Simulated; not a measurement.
# TiO2: H on a O site

Aim: put H on a O site into a supercell of TiO2, relax it, and see where its spin, its levels and any extra charge sit.

Method: DFT PBE, scalar-relativistic, plane waves, PAW.

## Step 1: Starting point

Symmetry: P4_2/mnm, No. 136, tetragonal system. Conventional cell: a = 4.592 Å, b = 4.592 Å, c = 2.957 Å, α = 90.00°, β = 90.00°, γ = 90.00°. Ti (site symmetry mmm) has 6 O at 1.95 to 1.98 Å as nearest neighbours. O (site symmetry m2m) is surrounded by 3 Ti at 1.95 to 1.98 Å.

As a file:

```cif
data_structure
_symmetry_space_group_name_H-M 'P4_2/mnm'
_symmetry_Int_Tables_number 136
_cell_length_a 4.5922
_cell_length_b 4.5922
_cell_length_c 2.9574
_cell_angle_alpha 90.000
_cell_angle_beta 90.000
_cell_angle_gamma 90.000
_cell_volume 62.37
loop_
_atom_site_label
_atom_site_type_symbol
_atom_site_symmetry_multiplicity
_atom_site_Wyckoff_symbol
_atom_site_fract_x
_atom_site_fract_y
_atom_site_fract_z
_atom_site_occupancy
Ti1 Ti 2 a 0.00000 0.00000 0.00000 1
O1 O 4 f 0.30496 0.30496 0.00000 1
```

The runs take a perfect supercell of 48 atoms; the defect goes to fractional position (0.771, 0.076, 0.924).

## Step 2: The perfect supercell

Input file input.yaml:

```yaml
crystal:
  lattice:
    - [-4.5922, -4.5922, 2.9574]
    - [-4.5922, 4.5922, 2.9574]
    - [-9.1844, 0.0, -5.9148]
  atoms:
    - { symbol: Ti, position: [0.0, 0.0, 0.0] }
    - { symbol: Ti, position: [0.25, 0.25, 0.75] }
    - { symbol: Ti, position: [0.5, 0.5, 0.0] }
    - { symbol: Ti, position: [0.5, 0.5, 0.5] }
    - { symbol: Ti, position: [0.75, 0.75, 0.25] }
    - { symbol: Ti, position: [0.75, 0.75, 0.75] }
    - { symbol: Ti, position: [0.0, 0.0, 0.5] }
    - { symbol: Ti, position: [0.25, 0.25, 0.25] }
    - { symbol: Ti, position: [0.0, 0.5, 0.0] }
    - { symbol: Ti, position: [0.25, 0.75, 0.75] }
    - { symbol: Ti, position: [0.5, 0.0, 0.5] }
    - { symbol: Ti, position: [0.5, 0.0, 0.0] }
    - { symbol: Ti, position: [0.75, 0.25, 0.75] }
    - { symbol: Ti, position: [0.75, 0.25, 0.25] }
    - { symbol: Ti, position: [0.0, 0.5, 0.5] }
    - { symbol: Ti, position: [0.25, 0.75, 0.25] }
    - { symbol: O, position: [0.77128, 0.07624, 0.92376] }
    - { symbol: O, position: [0.02128, 0.32624, 0.67376] }
    - { symbol: O, position: [0.27128, 0.57624, 0.92376] }
    - { symbol: O, position: [0.27128, 0.57624, 0.42376] }
    - { symbol: O, position: [0.52128, 0.82624, 0.17376] }
    - { symbol: O, position: [0.52128, 0.82624, 0.67376] }
    - { symbol: O, position: [0.77128, 0.07624, 0.42376] }
    - { symbol: O, position: [0.02128, 0.32624, 0.17376] }
    - { symbol: O, position: [0.17376, 0.97872, 0.82624] }
    - { symbol: O, position: [0.42376, 0.22872, 0.57624] }
    - { symbol: O, position: [0.67376, 0.47872, 0.82624] }
    - { symbol: O, position: [0.67376, 0.47872, 0.32624] }
    - { symbol: O, position: [0.92376, 0.72872, 0.07624] }
    - { symbol: O, position: [0.92376, 0.72872, 0.57624] }
    - { symbol: O, position: [0.17376, 0.97872, 0.32624] }
    - { symbol: O, position: [0.42376, 0.22872, 0.07624] }
    - { symbol: O, position: [0.97872, 0.67376, 0.82624] }
    - { symbol: O, position: [0.22872, 0.92376, 0.57624] }
    - { symbol: O, position: [0.47872, 0.17376, 0.32624] }
    - { symbol: O, position: [0.47872, 0.17376, 0.82624] }
    - { symbol: O, position: [0.72872, 0.42376, 0.57624] }
    - { symbol: O, position: [0.72872, 0.42376, 0.07624] }
    - { symbol: O, position: [0.97872, 0.67376, 0.32624] }
    - { symbol: O, position: [0.22872, 0.92376, 0.07624] }
    - { symbol: O, position: [0.07624, 0.27128, 0.92376] }
    - { symbol: O, position: [0.32624, 0.52128, 0.67376] }
    - { symbol: O, position: [0.57624, 0.77128, 0.92376] }
    - { symbol: O, position: [0.57624, 0.77128, 0.42376] }
    - { symbol: O, position: [0.82624, 0.02128, 0.17376] }
    - { symbol: O, position: [0.82624, 0.02128, 0.67376] }
    - { symbol: O, position: [0.07624, 0.27128, 0.42376] }
    - { symbol: O, position: [0.32624, 0.52128, 0.17376] }
basis:
  ecutwfc: 420
  fft_grid_basis: typed
kpoints:
  mp_grid: { grid: [2, 2, 1] }
hamiltonian:
  xc: pbe
  pseudopotentials: { kind: paw }
scf:
  occupations: { method: gaussian, width: 0.05 }
output:
  forces: true
  stress: false
  eigenvalues: true
  bader: false
  write_density: true
  volumetric_format: npy
```

Run with:

```console
dft run input.yaml --threads 4 --pin off --max-ram 10240MiB --backend cpu --events-out ev --progress --plain --runs-dir out
```

The program printed (excerpt; [...] marks lines left out):

```text
Warning: RAYON_NUM_THREADS=4 ignored (pool sized by the plan → 4); use --threads N
[...]
Pseudopotentials: kind: paw
Pseudopotential: Ti, paw, valence charge 12, recommended cutoff 420 eV (normal), Ti.paw
Pseudopotential: O, paw, valence charge 6, recommended cutoff 420 eV (normal), O.paw
Functional definition: PBE
[...]
Crystal: 48 atoms, lattice volume = 498.932 Å³
Basis set: ecut = 420 eV, 9765 PW (Γ), exchange–correlation on 96×96×150 points (8 copies of the dense FFT grid, shifted against one another)
Bands: 240, of which v1, the nominal top of the filled ones, is band 192 counted from 1 (191 counted from 0)
Symmetry: 32 space group operations
Space group: P42/mnm (ITA 136), of the structure as read, at distance tolerance 7.9e-5 Å
[...]
SCF iter   7: F=-58218.041797 eV  HF=-58218.041797 eV  |F-HF|=6.88e-8  |Δ(HF+E_count)|=   8.25e-7  Δρ=3.67e-6  dr2=6.62e-8  ethr=2.60e-11  ⟨swp⟩=5.3  Hψ=2743  notcnv=0
[...]
SCF converged after 7 iterations
Free energy (F): -58218.041797 eV
[...]
E sigma→0 (E₀):  -58218.041797 eV
Fermi energy:    10.097296 eV
[...]
--- Forces (eV/Å), atoms counted from 1 ---
  atom   1  Ti     0.00000000    -0.00000000     0.00000000
  atom   2  Ti     0.00000000    -0.00000000    -0.00000000
  atom   3  Ti     0.00000000     0.00000000    -0.00000000
  atom   4  Ti    -0.00000000    -0.00000000     0.00000000
  atom   5  Ti     0.00000000     0.00000000     0.00000000
  atom   6  Ti     0.00000000    -0.00000000     0.00000000
  atom   7  Ti     0.00000000    -0.00000000    -0.00000000
  atom   8  Ti     0.00000000    -0.00000000    -0.00000000
[...]
--- Band table (eV) ---
[...]
```

It took 4.5 s on 4 threads of Intel Xeon Gold 6455B (Sapphire Rapids), shared host; peak memory 1.9 GiB.

## Step 3: Relaxing the defect cell


Input file input.yaml:

```yaml
crystal:
  lattice:
    - [-4.5922, -4.5922, 2.9574]
    - [-4.5922, 4.5922, 2.9574]
    - [-9.1844, 0.0, -5.9148]
  atoms:
    - { symbol: Ti, position: [0.0045815109, -0.0036398706, 0.0006958586], spin: 0.5 }
    - { symbol: Ti, position: [0.25, 0.25, 0.75] }
    - { symbol: Ti, position: [0.5, 0.5, 0.0] }
    - { symbol: Ti, position: [0.5, 0.5, 0.5] }
    - { symbol: Ti, position: [0.75, 0.75, 0.25] }
    - { symbol: Ti, position: [0.75, 0.75, 0.75] }
    - { symbol: Ti, position: [0.0, 0.0, 0.5] }
    - { symbol: Ti, position: [0.25, 0.25, 0.25] }
    - { symbol: Ti, position: [0.0, 0.5, 0.0] }
    - { symbol: Ti, position: [0.25, 0.75, 0.75] }
    - { symbol: Ti, position: [0.5, 0.0, 0.5] }
    - { symbol: Ti, position: [0.4934779358, -0.0066173476, -0.000173439], spin: 0.5 }
    - { symbol: Ti, position: [0.7487132015, 0.2392983185, 0.744312259], spin: 0.5 }
    - { symbol: Ti, position: [0.75, 0.25, 0.25] }
    - { symbol: Ti, position: [0.0, 0.5, 0.5] }
    - { symbol: Ti, position: [0.25, 0.75, 0.25] }
    - { symbol: H, position: [0.7693298271, 0.07649126, 0.9209025206], spin: 0.5 }
    - { symbol: O, position: [0.0216606704, 0.3234665487, 0.6777381176] }
    - { symbol: O, position: [0.27128, 0.57624, 0.92376] }
    - { symbol: O, position: [0.27128, 0.57624, 0.42376] }
    - { symbol: O, position: [0.5174532963, 0.8222282699, 0.1718065834] }
    - { symbol: O, position: [0.52128, 0.82624, 0.67376] }
    - { symbol: O, position: [0.77128, 0.07624, 0.42376] }
    - { symbol: O, position: [0.02128, 0.32624, 0.17376] }
    - { symbol: O, position: [0.1664357506, 0.9750765311, 0.8339442113] }
    - { symbol: O, position: [0.42376, 0.22872, 0.57624] }
    - { symbol: O, position: [0.6710861685, 0.4752308861, 0.8276961374] }
    - { symbol: O, position: [0.67376, 0.47872, 0.32624] }
    - { symbol: O, position: [0.9250881227, 0.7364430912, 0.0735244303] }
    - { symbol: O, position: [0.92376, 0.72872, 0.57624] }
    - { symbol: O, position: [0.17376, 0.97872, 0.32624] }
    - { symbol: O, position: [0.4244465462, 0.2283327614, 0.0740337093] }
    - { symbol: O, position: [0.97872, 0.67376, 0.82624] }
    - { symbol: O, position: [0.22872, 0.92376, 0.57624] }
    - { symbol: O, position: [0.47872, 0.17376, 0.32624] }
    - { symbol: O, position: [0.4772085833, 0.1776890845, 0.8252893682] }
    - { symbol: O, position: [0.72872, 0.42376, 0.57624] }
    - { symbol: O, position: [0.72872, 0.42376, 0.07624] }
    - { symbol: O, position: [0.97872, 0.67376, 0.32624] }
    - { symbol: O, position: [0.22872, 0.92376, 0.07624] }
    - { symbol: O, position: [0.0764565409, 0.2752282092, 0.9279926306] }
    - { symbol: O, position: [0.32624, 0.52128, 0.67376] }
    - { symbol: O, position: [0.5721472952, 0.7697309464, 0.9214622525] }
    - { symbol: O, position: [0.57624, 0.77128, 0.42376] }
    - { symbol: O, position: [0.8276904143, 0.0245730343, 0.173109066] }
    - { symbol: O, position: [0.8354053292, 0.0139469818, 0.6725871255] }
    - { symbol: O, position: [0.07624, 0.27128, 0.42376] }
    - { symbol: O, position: [0.32624, 0.52128, 0.17376] }
magnetization:
  spin_polarized: true
basis:
  ecutwfc: 420
  fft_grid_basis: typed
kpoints:
  mp_grid: { grid: [2, 2, 1] }
hamiltonian:
  xc: pbe
  pseudopotentials: { kind: paw }
scf:
  occupations: { method: gaussian, width: 0.05 }
output:
  forces: true
  stress: false
  eigenvalues: false
  bader: false
  write_density: false
  volumetric_format: npy
  populations: true
relax:
  adjacent_minimum: "off"
  max_steps: 25
  f_tol: 0.05
```

Run with:

```console
dft run input.yaml --threads 4 --pin off --max-ram 10240MiB --backend cpu --events-out ev --progress --plain --runs-dir out
```

The program printed:

```text
settings of this run that can trade accuracy for cost: output.eigenvalues: false. Do not mix this run's numbers with those of runs without the same settings; the input reference describes each key
Warning: RAYON_NUM_THREADS=4 ignored (pool sized by the plan → 4); use --threads N
Engine: dft, x86_64-unknown-linux-gnu
[... 2 set-up lines as earlier in the session ...]
Pseudopotential: H, paw, valence charge 1, recommended cutoff 420 eV (normal), H.paw
[... 2 set-up lines as earlier in the session ...]
  parameter kappa = 0.804
  parameter beta = 0.06672455060314922
  exchange = pbe_x(kappa = kappa, mu = beta*pi^2/3)
  correlation = pbe_c(beta = beta)
Crystal: 48 atoms, lattice volume = 498.932 Å³
Basis set: ecut = 420 eV, 9765 PW (Γ), exchange–correlation on 96×96×150 points (8 copies of the dense FFT grid, shifted against one another)
Bands: 239, of which v1, the nominal top of the filled ones, is band 190 counted from 1 (189 counted from 0)
Symmetry: 1 space group operations
Space group: P1 (ITA 1), of the structure as read, at distance tolerance 7.9e-5 Å
Magnetic group: BNS 1.1 (UNI 1), of the structure as read, at distance tolerance 7.9e-5 Å
k-points: 4
Non-local potential: Ti, projectors of the file, l = 0: 3, l = 1: 2, l = 2: 3, l = 3: 1
Non-local potential: H, projectors of the file, l = 0: 2, l = 1: 1
Non-local potential: O, projectors of the file, l = 0: 2, l = 1: 2, l = 2: 1
PAW form: soft (Blöchl's): semilocal exchange-correlation on the pseudo side does not see the compensation charge
PAW one-centre angular grid: Ti, 590 points (default); XC on 64 Gauss nodes
PAW one-centre angular grid: H, 110 points (default); XC on 64 Gauss nodes
PAW one-centre angular grid: O, 110 points (default); XC on 64 Gauss nodes
Initial density: superposition of atomic densities (chi_scale 0.1, normalization cell, long waves kept (reshape's long-wave potential 0.30 eV rms))
Starting moments: Σ|m| = 2 μB on 4 of 48 sites
Initial wavefunctions: pseudopotential atomic-orbital guess
Functional: x = pbe(κ = 0.804, μ = 0.2195149727645171), c = pbe(β = 0.06672455060314922)
SCF iter   1: F=—  HF=-57667.627948 eV  |F-HF|=—  |Δ(HF+E_count)|=         —  Δρ=3.47e-2 (↑3.19e-2 ↓3.47e-2)  dr2=2.30e1  dr2_m=1.67e-1  M=1.000 μB ∫|m|=1.347 μB  β_m=0.30  ethr=3.10e-3  ⟨swp⟩=5.0  Hψ=6862  notcnv=0  defer=13
Mixer restart at iter 1: flushing history
preconditioner: auto → Kerker (q_TF=auto, 2.606 Å⁻¹)  [metal: Δε(μ)=0.034 eV  Ē_g=9.759 eV  σ=0.050 eV  W_gap=0.36  n_scr=140 (ndim 8)  ℏωp=26.3 eV  f_vac=0.000  D(μ)=8.56/eV (n_scr^D=34)]
spin=Collinear: Kerker preconditioning applied to the charge; magnetization (m = ρ↑ − ρ↓) channel mixes plain (no charge-response kernel on spin).
SCF iter   2: F=—  HF=-57665.373139 eV  |F-HF|=—  |Δ(HF+E_count)|=    2.25e0  Δρ=2.33e-2 (↑2.08e-2 ↓2.33e-2)  dr2=1.04e1  dr2_m=9.91e-2  M=0.999 μB ∫|m|=1.343 μB  β_m=0.48  ethr=3.10e-3  ⟨swp⟩=2.0  Hψ=2267  notcnv=0  defer=325
SCF iter   3: F=—  HF=-57664.681039 eV  |F-HF|=—  |Δ(HF+E_count)|=   6.92e-1  Δρ=1.16e-2 (↑1.06e-2 ↓1.16e-2)  dr2=3.80e0  dr2_m=1.92e-2  M=1.000 μB ∫|m|=1.313 μB  β_m=0.61  ethr=2.75e-3  ⟨swp⟩=2.0  Hψ=2357  notcnv=0  defer=325
SCF iter   4: F=—  HF=-57664.242941 eV  |F-HF|=—  |Δ(HF+E_count)|=   4.38e-1  Δρ=4.20e-3 (↑4.20e-3 ↓3.58e-3)  dr2=6.34e-1  dr2_m=4.53e-3  M=0.958 μB ∫|m|=1.226 μB  β_m=0.70  ethr=1.00e-3  ⟨swp⟩=2.2  Hψ=2926  notcnv=0  defer=329
SCF iter   5: F=—  HF=-57664.361436 eV  |F-HF|=—  |Δ(HF+E_count)|=   1.18e-1  Δρ=3.47e-3 (↑3.47e-3 ↓2.23e-3)  dr2=1.92e-1  dr2_m=9.31e-3  M=0.866 μB ∫|m|=1.152 μB  β_m=0.85  ethr=1.67e-4  ⟨swp⟩=2.1  Hψ=3056  notcnv=0  defer=324
SCF iter   6: F=—  HF=-57664.424853 eV  |F-HF|=—  |Δ(HF+E_count)|=         —  Δρ=2.91e-3 (↑2.91e-3 ↓1.73e-3)  dr2=1.26e-1  dr2_m=6.89e-3  M=0.806 μB ∫|m|=1.048 μB  β_m=0.85  ethr=5.06e-5  ⟨swp⟩=2.0  Hψ=3460  notcnv=0  defer=324
[... 115 lines left out ...]
    - { symbol: O, position: [0.2730850212861472, 0.5751158695384332, 0.9249750008777836] }
    - { symbol: O, position: [0.27147774872781966, 0.5743094643828457, 0.4255425660804241] }
    - { symbol: O, position: [0.5212769281674254, 0.8268662450764535, 0.17305456012896098] }
    - { symbol: O, position: [0.5223238510955674, 0.8250069374173665, 0.6756569074575982] }
    - { symbol: O, position: [0.7733512661555068, 0.0752247493344777, 0.4240209877060529] }
    - { symbol: O, position: [0.023879951659779998, 0.3258766820104406, 0.173234712892108] }
    - { symbol: O, position: [0.16709816544536887, 0.977676182580369, 0.8267455908469445] }
    - { symbol: O, position: [0.42404251953168126, 0.22676092624770655, 0.5770852035729674] }
    - { symbol: O, position: [0.677131357339387, 0.47296240847695825, 0.8275666788334283] }
    - { symbol: O, position: [0.6735399710982931, 0.4785116703002742, 0.32579844401074776] }
    - { symbol: O, position: [0.9199695247178328, 0.7330758839320013, 0.07157123701958457] }
    - { symbol: O, position: [0.9224925838219621, 0.728013661238997, 0.5756715055140835] }
    - { symbol: O, position: [0.17467718740789712, 0.9766270078108165, 0.32647369703858886] }
    - { symbol: O, position: [0.4306933742202313, 0.22462504564540536, 0.07515079491550197] }
    - { symbol: O, position: [0.9801419871014475, 0.6706782187812969, 0.8249465541909294] }
    - { symbol: O, position: [0.22919041956138572, 0.9219178930084256, 0.5762155051697512] }
    - { symbol: O, position: [0.47851948872153643, 0.17348994225217787, 0.3269976184427894] }
    - { symbol: O, position: [0.4841443360855611, 0.17007098729485792, 0.8290842374662108] }
    - { symbol: O, position: [0.7268694761005556, 0.4237069009983865, 0.5744436734078676] }
    - { symbol: O, position: [0.7284642424748496, 0.4251668491641394, 0.07678576509733753] }
    - { symbol: O, position: [0.9779570534687029, 0.6753747649957333, 0.3236885435885457] }
    - { symbol: O, position: [0.22533289019493818, 0.923645877115305, 0.07660479571658063] }
    - { symbol: O, position: [0.07070625261049285, 0.2702326301833442, 0.9237881929624672] }
    - { symbol: O, position: [0.32734940677078384, 0.5191687237702012, 0.674945977708067] }
    - { symbol: O, position: [0.5799004499026933, 0.7731658090531218, 0.9250054228194926] }
    - { symbol: O, position: [0.5759727836779893, 0.7709820776534699, 0.4237778868766422] }
    - { symbol: O, position: [0.8222298623190424, 0.025761428899450822, 0.1692023955945811] }
    - { symbol: O, position: [0.8278567615367746, 0.021442245504046803, 0.6779391260482633] }
    - { symbol: O, position: [0.07635310696379093, 0.27223473221276906, 0.4237310404913772] }
    - { symbol: O, position: [0.3270763766830558, 0.521027256089266, 0.17428550949759353] }
--- Löwdin populations: 48 sites ---
  site symbol       q [e]    m [muB]
     0     Ti     10.6904     0.0514
     1     Ti     10.6404     0.0604
     2     Ti     10.6420     0.0500
     3     Ti     10.6476     0.0830
     4     Ti     10.6376     0.0765
     5     Ti     10.6417     0.0516
     6     Ti     10.6406     0.0548
     7     Ti     10.6402     0.0538
     8     Ti     10.6381     0.0454
     9     Ti     10.6408     0.0452
    10     Ti     10.6392     0.0447
    11     Ti     10.6803     0.0521
    12     Ti     10.6853     0.0691
    13     Ti     10.6382     0.0450
    14     Ti     10.6576     0.1452
    15     Ti     10.6598     0.1298
    16      H      1.3644    -0.0010
    17      O      6.6354    -0.0065
    18      O      6.6548    -0.0037
    19      O      6.6176    -0.0086
    20      O      6.6417    -0.0071
    21      O      6.6519    -0.0037
    22      O      6.6516    -0.0038
    23      O      6.6531    -0.0039
    24      O      6.6544    -0.0040
    25      O      6.6499    -0.0051
    26      O      6.6557    -0.0044
    27      O      6.6453    -0.0056
    28      O      6.6484    -0.0047
    29      O      6.6506    -0.0058
    30      O      6.6459    -0.0051
    31      O      6.6513    -0.0041
    32      O      6.6439    -0.0038
    33      O      6.6487    -0.0039
    34      O      6.6465    -0.0039
    35      O      6.6570    -0.0044
    36      O      6.6036    -0.0066
    37      O      6.6415    -0.0038
    38      O      6.6410    -0.0086
    39      O      6.5951    -0.0045
    40      O      6.6537    -0.0040
    41      O      6.6493    -0.0050
    42      O      6.6541    -0.0041
    43      O      6.6465    -0.0056
    44      O      6.6488    -0.0049
    45      O      6.6520    -0.0044
    46      O      6.6458    -0.0054
    47      O      6.6514    -0.0055
  spilling = 0.003244 (of n_electrons = 379.000000)
settings of this run that can trade accuracy for cost: output.eigenvalues: false. Do not mix this run's numbers with those of runs without the same settings; the input reference describes each key
```

Run time: 2.6 min. Hardware: 4 threads of Intel Xeon Gold 6455B (Sapphire Rapids), shared host; peak memory 2.7 GiB.

```
step  energy from step 1 (eV)  largest force component (eV/Å)
   1                    0.000                           1.674
   2                   -0.388                           0.721
   3                   -0.487                           0.435
   4                   -0.520                           0.165
   5                   -0.526                           0.056
   6                   -0.528                           0.031
```

(Continued in part 2 of 4.)
